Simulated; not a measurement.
## Molecular dynamics of Ca₈Si₁₆H₂C

input.yaml

```yaml
crystal:
  lattice:
    - [7.768783, 0.0, 0.0]
    - [-3.884392, 6.727964, 0.0]
    - [0.0, 0.0, 19.791509]
  atoms:
    - { symbol: Ca, position: [0.0, 0.0, 0.0505267] }
    - { symbol: Si, position: [0.33263712, 0.16524706, 0.17711442] }
    - { symbol: Si, position: [0.16704211, 0.33365033, 0.14550692] }
    - { symbol: Ca, position: [-0.00273527, -0.00202604, 0.27953485] }
    - { symbol: Si, position: [0.33652386, 0.16452976, 0.42828737] }
    - { symbol: Si, position: [0.1788069, 0.32880206, 0.37827617] }
    - { symbol: Ca, position: [0.0, 0.5, 0.0505267] }
    - { symbol: Si, position: [0.33446469, 0.66853794, 0.17533094] }
    - { symbol: Si, position: [0.16644281, 0.8335233, 0.14494165] }
    - { symbol: Ca, position: [0.00469799, 0.50758696, 0.27652003] }
    - { symbol: Si, position: [0.32610211, 0.65787393, 0.40677791] }
    - { symbol: Si, position: [0.16439954, 0.83295343, 0.38642326] }
    - { symbol: Ca, position: [0.5, 0.0, 0.0505267] }
    - { symbol: Si, position: [0.8340495, 0.16813225, 0.17750587] }
    - { symbol: Si, position: [0.66654476, 0.33357798, 0.14541987] }
    - { symbol: Ca, position: [0.50094057, -0.00241713, 0.27911615] }
    - { symbol: Si, position: [0.84165876, 0.18569269, 0.4014568] }
    - { symbol: Si, position: [0.65498428, 0.33489922, 0.37470632] }
    - { symbol: Ca, position: [0.5, 0.5, 0.0505267] }
    - { symbol: Si, position: [0.83351923, 0.66816711, 0.17609026] }
    - { symbol: Si, position: [0.66794146, 0.83575081, 0.14509098] }
    - { symbol: Ca, position: [0.4978217, 0.49971981, 0.27440026] }
    - { symbol: Si, position: [0.83427018, 0.649242, 0.42200949] }
    - { symbol: Si, position: [0.67080926, 0.82880591, 0.40371061] }
    - { symbol: C, position: [0.7548173, 1.01876988, 0.47716362] }
    - { symbol: H, position: [0.86852738, 1.01845649, 0.50981457] }
    - { symbol: H, position: [0.63162462, 1.01552685, 0.50515836] }
basis:
  ecutwfc: 420.0
kpoints:
  mp_grid: { grid: [2, 2, 1] }
hamiltonian:
  xc: pbe
scf:
  occupations: { method: fermi_dirac, width: 0.15 }
  lower_state_search: "off"
md:
  timestep: 0.5
  n_steps: 120
  ensemble: nvt_nose_hoover
  temperature: 900.0
  initial_velocities: maxwell_boltzmann
  seed: 928468
  nose_hoover: { tau: 50.0, chain_length: 3 }
  constraints: [{ sites: [0, 6, 12, 18] }]
```

Command:

```bash
$ dft run input.yaml --threads 2 --pin off --max-ram 5120MiB --backend cpu --events-out ev --progress --plain --runs-dir out
```

It starts from a partly relaxed structure (largest force component 0.07 eV/Å).

Output, in part (one step line in 3):

```
md step     0: t =     0.00 fs  T =   900.0 K  F+E_penalty+E_count = -24992.68571483 eV  E_kin = 2.675682 eV  conserved = -24990.01003285 eV  (9 SCF iters)
md step     3: t =     1.50 fs  T =   891.3 K  F+E_penalty+E_count = -24992.65977420 eV  E_kin = 2.649787 eV  conserved = -24990.00999172 eV  (6 SCF iters)
md step     6: t =     3.00 fs  T =   867.3 K  F+E_penalty+E_count = -24992.58839061 eV  E_kin = 2.578524 eV  conserved = -24990.00992699 eV  (3 SCF iters)
md step     9: t =     4.50 fs  T =   831.2 K  F+E_penalty+E_count = -24992.48062158 eV  E_kin = 2.471009 eV  conserved = -24990.00989764 eV  (2 SCF iters)
md step    12: t =     6.00 fs  T =   784.7 K  F+E_penalty+E_count = -24992.34200947 eV  E_kin = 2.332999 eV  conserved = -24990.00984503 eV  (3 SCF iters)
md step    15: t =     7.50 fs  T =   730.7 K  F+E_penalty+E_count = -24992.18031042 eV  E_kin = 2.172421 eV  conserved = -24990.00976229 eV  (2 SCF iters)
md step    18: t =     9.00 fs  T =   673.0 K  F+E_penalty+E_count = -24992.00686536 eV  E_kin = 2.000709 eV  conserved = -24990.00970149 eV  (3 SCF iters)
md step    21: t =    10.50 fs  T =   614.5 K  F+E_penalty+E_count = -24991.83065814 eV  E_kin = 1.826954 eV  conserved = -24990.00966047 eV  (3 SCF iters)
md step    24: t =    12.00 fs  T =   557.7 K  F+E_penalty+E_count = -24991.65843593 eV  E_kin = 1.658009 eV  conserved = -24990.00958741 eV  (3 SCF iters)
md step    27: t =    13.50 fs  T =   505.9 K  F+E_penalty+E_count = -24991.50037012 eV  E_kin = 1.504025 eV  conserved = -24990.00951478 eV  (3 SCF iters)
md step    30: t =    15.00 fs  T =   462.4 K  F+E_penalty+E_count = -24991.36611444 eV  E_kin = 1.374594 eV  conserved = -24990.00950256 eV  (6 SCF iters)
md step    33: t =    16.50 fs  T =   428.0 K  F+E_penalty+E_count = -24991.25840785 eV  E_kin = 1.272523 eV  conserved = -24990.00949093 eV  (2 SCF iters)
md step    36: t =    18.00 fs  T =   403.6 K  F+E_penalty+E_count = -24991.17921344 eV  E_kin = 1.199826 eV  conserved = -24990.00946438 eV  (2 SCF iters)
md step    39: t =    19.50 fs  T =   390.0 K  F+E_penalty+E_count = -24991.13146087 eV  E_kin = 1.159462 eV  conserved = -24990.00948724 eV  (3 SCF iters)
md step    42: t =    21.00 fs  T =   386.2 K  F+E_penalty+E_count = -24991.11164353 eV  E_kin = 1.148082 eV  conserved = -24990.00955922 eV  (3 SCF iters)
md step    45: t =    22.50 fs  T =   388.9 K  F+E_penalty+E_count = -24991.10999280 eV  E_kin = 1.156171 eV  conserved = -24990.00960088 eV  (3 SCF iters)
md step    48: t =    24.00 fs  T =   396.1 K  F+E_penalty+E_count = -24991.12027544 eV  E_kin = 1.177662 eV  conserved = -24990.00959968 eV  (3 SCF iters)
md step    51: t =    25.50 fs  T =   407.4 K  F+E_penalty+E_count = -24991.14106985 eV  E_kin = 1.211213 eV  conserved = -24990.00963679 eV  (3 SCF iters)
md step    54: t =    27.00 fs  T =   421.0 K  F+E_penalty+E_count = -24991.16708964 eV  E_kin = 1.251725 eV  conserved = -24990.00967465 eV  (3 SCF iters)
md step    57: t =    28.50 fs  T =   435.2 K  F+E_penalty+E_count = -24991.19296072 eV  E_kin = 1.293970 eV  conserved = -24990.00965217 eV  (3 SCF iters)
md step    60: t =    30.00 fs  T =   450.5 K  F+E_penalty+E_count = -24991.22016250 eV  E_kin = 1.339427 eV  conserved = -24990.00962784 eV  (6 SCF iters)
md step    63: t =    31.50 fs  T =   467.5 K  F+E_penalty+E_count = -24991.25058200 eV  E_kin = 1.390006 eV  conserved = -24990.00964997 eV  (3 SCF iters)
md step    66: t =    33.00 fs  T =   485.2 K  F+E_penalty+E_count = -24991.28076451 eV  E_kin = 1.442353 eV  conserved = -24990.00966363 eV  (3 SCF iters)
md step    69: t =    34.50 fs  T =   502.5 K  F+E_penalty+E_count = -24991.30819025 eV  E_kin = 1.493940 eV  conserved = -24990.00963683 eV  (3 SCF iters)
md step    72: t =    36.00 fs  T =   520.0 K  F+E_penalty+E_count = -24991.33418454 eV  E_kin = 1.545917 eV  conserved = -24990.00967069 eV  (3 SCF iters)
md step    75: t =    37.50 fs  T =   535.7 K  F+E_penalty+E_count = -24991.35321416 eV  E_kin = 1.592626 eV  conserved = -24990.00974941 eV  (2 SCF iters)
md step    78: t =    39.00 fs  T =   546.1 K  F+E_penalty+E_count = -24991.35487511 eV  E_kin = 1.623440 eV  conserved = -24990.00975979 eV  (2 SCF iters)
md step    81: t =    40.50 fs  T =   550.0 K  F+E_penalty+E_count = -24991.33651958 eV  E_kin = 1.635173 eV  conserved = -24990.00974150 eV  (3 SCF iters)
md step    84: t =    42.00 fs  T =   547.7 K  F+E_penalty+E_count = -24991.29909480 eV  E_kin = 1.628175 eV  conserved = -24990.00976676 eV  (3 SCF iters)
md step    87: t =    43.50 fs  T =   537.5 K  F+E_penalty+E_count = -24991.23867233 eV  E_kin = 1.598016 eV  conserved = -24990.00977797 eV  (3 SCF iters)
md step    90: t =    45.00 fs  T =   518.8 K  F+E_penalty+E_count = -24991.15354607 eV  E_kin = 1.542456 eV  conserved = -24990.00968853 eV  (6 SCF iters)
md step    93: t =    46.50 fs  T =   494.9 K  F+E_penalty+E_count = -24991.05417980 eV  E_kin = 1.471357 eV  conserved = -24990.00958933 eV  (3 SCF iters)
md step    96: t =    48.00 fs  T =   469.7 K  F+E_penalty+E_count = -24990.95270831 eV  E_kin = 1.396505 eV  conserved = -24990.00957827 eV  (3 SCF iters)
md step    99: t =    49.50 fs  T =   444.1 K  F+E_penalty+E_count = -24990.85148955 eV  E_kin = 1.320264 eV  conserved = -24990.00956001 eV  (3 SCF iters)
md step   102: t =    51.00 fs  T =   418.7 K  F+E_penalty+E_count = -24990.75283517 eV  E_kin = 1.244933 eV  conserved = -24990.00950525 eV  (3 SCF iters)
md step   105: t =    52.50 fs  T =   395.8 K  F+E_penalty+E_count = -24990.66284219 eV  E_kin = 1.176587 eV  conserved = -24990.00949875 eV  (3 SCF iters)
md step   108: t =    54.00 fs  T =   375.3 K  F+E_penalty+E_count = -24990.58199898 eV  E_kin = 1.115864 eV  conserved = -24990.00953492 eV  (2 SCF iters)
md step   111: t =    55.50 fs  T =   356.2 K  F+E_penalty+E_count = -24990.50617680 eV  E_kin = 1.058859 eV  conserved = -24990.00950222 eV  (3 SCF iters)
md step   114: t =    57.00 fs  T =   339.6 K  F+E_penalty+E_count = -24990.43939557 eV  E_kin = 1.009677 eV  conserved = -24990.00942436 eV  (2 SCF iters)
md step   117: t =    58.50 fs  T =   328.7 K  F+E_penalty+E_count = -24990.39055978 eV  E_kin = 0.977327 eV  conserved = -24990.00944128 eV  (2 SCF iters)
md step   120: t =    60.00 fs  T =   323.1 K  F+E_penalty+E_count = -24990.35808871 eV  E_kin = 0.960609 eV  conserved = -24990.00948259 eV  (6 SCF iters)
```

All steps were run. The conserved energy stayed within 0.023 meV per atom of its start (net change 0.02 meV per atom), so the integration is sound. The mean temperature of the second half is 49 % below the set value. A run of 0.06 ps of so small a system gives no equilibrium averages. Limits of this set-up: coarse k mesh, thin slab, slab without dipole correction.

Mean squared displacements from the first frame to the last: Ca 0.02 Å², Si 0.09 Å², C 0.04 Å², H 0.11 Å².

Last frame:

```xyz
27
Lattice="7.7688 0.0000 0.0000 -3.8844 6.7280 0.0000 0.0000 0.0000 19.7915" Properties=species:S:1:pos:R:3
Ca 0.000 0.000 1.000
Si 1.947 0.878 3.394
Si 0.255 2.423 3.037
Ca -0.006 -0.015 5.520
Si 1.709 0.935 8.500
Si 0.005 2.304 7.647
Ca -1.942 3.364 1.000
Si -0.004 4.730 3.475
Si -2.131 5.426 2.813
Ca -1.933 3.354 5.434
Si 0.172 4.453 8.091
Si -2.090 5.362 7.530
Ca 3.884 0.000 1.000
Si 6.046 1.385 3.381
Si 3.849 2.078 2.851
Ca 3.672 0.151 5.761
Si 5.796 1.374 7.896
Si 3.814 2.485 7.511
Ca 1.942 3.364 1.000
Si 3.670 4.359 3.714
Si 2.104 5.923 2.995
Ca 1.800 3.289 5.542
Si 4.059 4.489 8.843
Si 2.051 5.647 8.132
C 1.849 7.048 9.429
H 2.767 7.199 10.014
H 0.869 7.094 9.918
```

Time of the run: 20 min on 2 threads of Arm Neoverse V1, on a shared host, peak memory 1.9 GiB.
